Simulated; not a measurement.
# C₂H₂BNa (SMILES BC#[C][Na]): single points off equilibrium

Aim: energy, forces and dipole at a structure displaced at random from a GFN2-xTB minimum, from CCSD(T) and from density functionals.

The runs use an electronic-structure code, Gaussian basis; single points in def2-TZVPP.

Cores are frozen in the correlated methods. The outer core shell of Li, Na, Mg and K is correlated.

## Step 1: The system as given

SMILES `BC#[C][Na]`, 6 atoms, charge 0, spin multiplicity 1.

Atoms are counted from 1 here; the program's logs count them from 0.

Bond lengths: B1–C2 1.598 Å, B1–H5 1.093 Å, C2–C3 1.033 Å, C3–Na4 2.175 Å. Angles: C2–B1–H5 115.2°, B1–C2–C3 174.2°, C2–C3–Na4 169.8°.

Coordinates:

```
atom     x (Å)     y (Å)     z (Å)
  B1   0.07300   1.37310   0.12970
  C2  -0.01180  -0.21590  -0.02040
  C3   0.03340  -1.24040  -0.14760
 Na4  -0.25670  -3.37480  -0.45050
  H5   0.04120   1.93220  -0.80940
  H6   0.43700   1.74560   1.49060
```

## Step 2: CCSD(T)/def2-TZVPP

Input file run/in.yaml:

```yaml
crystal:
  periodic: [false, false, false]
  atoms:
    - {symbol: B, position_ang: [0.073000, 1.373100, 0.129700]}
    - {symbol: C, position_ang: [-0.011800, -0.215900, -0.020400]}
    - {symbol: C, position_ang: [0.033400, -1.240400, -0.147600]}
    - {symbol: Na, position_ang: [-0.256700, -3.374800, -0.450500]}
    - {symbol: H, position_ang: [0.041200, 1.932200, -0.809400]}
    - {symbol: H, position_ang: [0.437000, 1.745600, 1.490600]}
basis:
  gaussian: {orbitals: def2-TZVPP}
correlation: {method: ccsd_t}
output: {forces: true}
```

No record of the launch command was kept for these runs.

The program printed (excerpt; [...] marks lines left out):

```text
Functional definition: HF
  name "HF"
  cite "Fock, Z. Phys. 61, 126 (1930) doi:10.1007/BF01340294"
  parent pbe
[...]
1015 factors; integrals over basis functions are off by at most 1.1e-3 eV
[...]
mean field -7164.12146941 eV, -263.2766079847 hartree, gradient 1.5e-6 eV, S^2 0.000000; 0 other end points of the search recorded, 0 dependent functions left out
4 core orbitals not correlated: weight in the atoms' cores, before any rotation towards them, 1.000 or more for the frozen orbitals, at most 0.000 for the correlated occupied ones
reference -7164.12146941 eV, -263.2766079847 hartree; 11, 11 occupied and 138, 138 virtual orbitals, 1015 factors
second order -14.96393756 eV of doubles, -0.00000000 eV of singles
cycle   1  -15.34361407 eV  change   -3.8e-1 eV  update   8.3e-2
[...]
cycle  11  -15.76255316 eV  change    8.4e-6 eV  update   6.4e-6
perturbative correction -0.58320855 eV, -0.0214325190 hartree
[...]
Total energy: -7180.46723111 eV, -263.8773036480 hartree
Atom 0 at     0.073000     1.373100     0.129700 Å, force     1.325660    -4.062387     5.125698 eV/Å
Atom 1 at    -0.011800    -0.215900    -0.020400 Å, force    -1.392155    36.167623     4.441050 eV/Å
Atom 2 at     0.033400    -1.240400    -0.147600 Å, force     1.329727   -33.701714    -4.170618 eV/Å
Atom 3 at    -0.256700    -3.374800    -0.450500 Å, force    -0.005357    -0.427004    -0.052142 eV/Å
Atom 4 at     0.041200     1.932200    -0.809400 Å, force    -0.250951     2.268729    -2.142849 eV/Å
Atom 5 at     0.437000     1.745600     1.490600 Å, force    -1.006923    -0.245247    -3.201139 eV/Å
Dipole moment:    -0.283680    -1.676376    -0.331415 e Å
```

It took 69 s on 4 threads, shared host; peak memory 2.1 GiB.

## Step 3: PBE0-D4/def2-TZVPP

Changes to run/in.yaml since step 2:

```diff
@@ -11,3 +11,3 @@
   gaussian: {orbitals: def2-TZVPP}
-correlation: {method: ccsd_t}
-output: {forces: true}
+hamiltonian: {xc: pbe0, dispersion: d4}
+output: {forces: true, orbitals: {seedname: orbitals}}
```

The log in run was not kept; the run's report gives a total energy of -7187.578475 eV.

Run time: 1.2 s. Hardware: 4 threads, shared host; peak memory 0.27 GiB.

## Step 4: wB97M-V/def2-TZVPP

Changes to run/in.yaml since step 3:

```diff
@@ -11,3 +11,3 @@
   gaussian: {orbitals: def2-TZVPP}
-hamiltonian: {xc: pbe0, dispersion: d4}
-output: {forces: true, orbitals: {seedname: orbitals}}
+hamiltonian: {xc: {name: wB97M-V}}
+output: {forces: true}
```

The log in run was not kept; the run's report gives a total energy of -7192.573511 eV.

It took 4.1 s on 4 threads, shared host; peak memory 0.39 GiB.

## Step 5: r2SCAN-D4/def2-TZVPP

Changes to run/in.yaml since step 4:

```diff
@@ -11,3 +11,3 @@
   gaussian: {orbitals: def2-TZVPP}
-hamiltonian: {xc: {name: wB97M-V}}
+hamiltonian: {xc: r2scan, dispersion: d4}
 output: {forces: true}
```

The log in run was not kept; the run's report gives a total energy of -7191.361978 eV.

Wall time 2 s (4 threads, shared host); peak memory 0.18 GiB.

## Step 6: PBE-D4/def2-TZVPP

Changes to run/in.yaml since step 5:

```diff
@@ -11,3 +11,3 @@
   gaussian: {orbitals: def2-TZVPP}
-hamiltonian: {xc: r2scan, dispersion: d4}
+hamiltonian: {xc: pbe, dispersion: d4}
 output: {forces: true}
```

The program printed (excerpt; [...] marks lines left out):

```text
Functional definition: PBE
  name "PBE"
  cite "Perdew, Burke & Ernzerhof, Phys. Rev. Lett. 77, 3865 (1996) doi:10.1103/PhysRevLett.77.3865"
[... 1 set-up line as earlier in the session ...]
[...]
924 factors; their error is unknown
[...]
mean field -7186.69060114 eV, -264.1060082781 hartree, gradient 3.6e-5 eV, S^2 0.000000; 0 other end points of the search recorded, 0 dependent functions left out
[...]
reference -7186.69066379 eV, -264.1060105802 hartree; 15, 15 occupied and 138, 138 virtual orbitals, 924 factors
Total energy: -7186.79680207 eV, -264.1099110902 hartree
Atom 0 at     0.073000     1.373100     0.129700 Å, force     1.188123    -4.262274     4.946992 eV/Å
Atom 1 at    -0.011800    -0.215900    -0.020400 Å, force    -1.331146    35.825356     4.391677 eV/Å
Atom 2 at     0.033400    -1.240400    -0.147600 Å, force     1.297598   -33.201578    -4.104759 eV/Å
Atom 3 at    -0.256700    -3.374800    -0.450500 Å, force    -0.003036    -0.421656    -0.052409 eV/Å
Atom 4 at     0.041200     1.932200    -0.809400 Å, force    -0.244911     2.278996    -2.315713 eV/Å
Atom 5 at     0.437000     1.745600     1.490600 Å, force    -0.906629    -0.218844    -2.865788 eV/Å
Dipole moment:    -0.269116    -1.638485    -0.320427 e Å
```

Wall time 0.95 s (4 threads, shared host); peak memory 0.16 GiB.

## Step 7: BLYP-D4/def2-TZVPP

Changes to run/in.yaml since step 6:

```diff
@@ -11,3 +11,3 @@
   gaussian: {orbitals: def2-TZVPP}
-hamiltonian: {xc: pbe, dispersion: d4}
+hamiltonian: {xc: {name: BLYP}, dispersion: d4}
 output: {forces: true}
```

The log in run was not kept; the run's report gives a total energy of -7193.291304 eV.

It took 1.1 s on 4 threads, shared host; peak memory 0.16 GiB.

## Step 8: revPBE-D4/def2-TZVPP

Changes to run/in.yaml since step 7:

```diff
@@ -11,3 +11,3 @@
   gaussian: {orbitals: def2-TZVPP}
-hamiltonian: {xc: {name: BLYP}, dispersion: d4}
+hamiltonian: {xc: {name: revPBE}, dispersion: d4}
 output: {forces: true}
```

The program printed (excerpt; [...] marks lines left out):

```text
Functional definition: revPBE
  name "revPBE"
  cite "Zhang & Yang, Phys. Rev. Lett. 80, 890 (1998) doi:10.1103/PhysRevLett.80.890"
[... 1 set-up line as earlier in the session ...]
[...]
924 factors; their error is unknown
[...]
mean field -7192.00116471 eV, -264.3011678897 hartree, gradient 3.7e-5 eV, S^2 0.000000; 0 other end points of the search recorded, 0 dependent functions left out
[...]
reference -7192.00124288 eV, -264.3011707621 hartree; 15, 15 occupied and 138, 138 virtual orbitals, 924 factors
Total energy: -7192.33271591 eV, -264.3133521713 hartree
Atom 0 at     0.073000     1.373100     0.129700 Å, force     1.099914    -4.275344     4.612847 eV/Å
Atom 1 at    -0.011800    -0.215900    -0.020400 Å, force    -1.361489    36.074363     4.432976 eV/Å
Atom 2 at     0.033400    -1.240400    -0.147600 Å, force     1.336944   -33.456260    -4.135371 eV/Å
Atom 3 at    -0.256700    -3.374800    -0.450500 Å, force    -0.020907    -0.541927    -0.069402 eV/Å
Atom 4 at     0.041200     1.932200    -0.809400 Å, force    -0.245585     2.311716    -2.342088 eV/Å
Atom 5 at     0.437000     1.745600     1.490600 Å, force    -0.808877    -0.112548    -2.498962 eV/Å
Dipole moment:    -0.270850    -1.641234    -0.323572 e Å
```

It took 0.95 s on 4 threads, shared host; peak memory 0.16 GiB.

## Step 9: Comparison

```
   method  RMS force component (eV/Å)  RMS error against CCSD(T) (eV/Å)  angle to CCSD(T) forces (°)  dipole (D)
  CCSD(T)                      11.904                         reference                    reference        8.32
  PBE0-D4                      11.556                             0.369                          0.6        8.28
  wB97M-V                      11.432                             0.482                          0.5        8.25
r2SCAN-D4                      11.641                             0.287                          0.6        8.46
   PBE-D4                      11.760                             0.186                          0.6        8.12
  BLYP-D4                      11.587                             0.354                          0.8        8.04
revPBE-D4                      11.832                             0.240                          1.1        8.14
```

Energy less the free neutral atoms in their ground states at the same level (atoms from separate runs):

Differences are taken before rounding.

```
      method                    rung  energy less atoms (kJ/mol)  from CCSD(T) (kJ/mol)
      PBE-D4                     GGA                     -1964.5                 -140.2
   revPBE-D4                     GGA                     -1901.7                  -77.5
     BLYP-D4                     GGA                     -1919.4                  -95.2
   r2SCAN-D4                meta-GGA                     -1918.8                  -94.6
     PBE0-D4                  hybrid                     -1922.3                  -98.0
     wB97M-V  range-separated hybrid                     -1928.3                 -104.1
Hartree-Fock            wavefunction                     -1333.3                 +490.9
         MP2            wavefunction                     -1886.0                  -61.8
        CCSD            wavefunction                     -1787.7                  +36.5
     CCSD(T)            wavefunction                     -1824.2                      0
```

Cost and force error (times from a shared host):

```
   method    time  RMS force error (eV/Å)
  CCSD(T)    69 s                       0
  PBE0-D4   1.2 s                   0.369
  wB97M-V   4.1 s                   0.482
r2SCAN-D4     2 s                   0.287
   PBE-D4  0.95 s                   0.186
  BLYP-D4   1.1 s                   0.354
revPBE-D4  0.95 s                   0.240
```

## Step 10: Outcome

| quantity | value |
| --- | --- |
| energy less free atoms, CCSD(T)/def2-TZVPP | -1824.2 kJ/mol |
| RMS force component | 11.432 to 11.904 eV/Å over the methods |
| RMS force error | PBE0-D4 0.369, wB97M-V 0.482, r2SCAN-D4 0.287, PBE-D4 0.186, BLYP-D4 0.354, revPBE-D4 0.240 eV/Å |
| HOMO and LUMO, PBE0-D4 | -6.57 and -1.40 eV |
| T1 diagnostic | 0.012 |

Against CCSD(T) the functionals' energies less atoms differ by -140.2 to -77.5 kJ/mol, PBE-D4 by -140.2 kJ/mol. CCSD(T) in triple zeta still lacks some correlation energy of the bonds, so part of these gaps is its own basis error and they don't rank the functionals. On forces the order runs from PBE-D4 to wB97M-V. Frozen-core CCSD(T) forces in triple zeta carry basis errors of their own, and this is one geometry, so small gaps rank nothing.
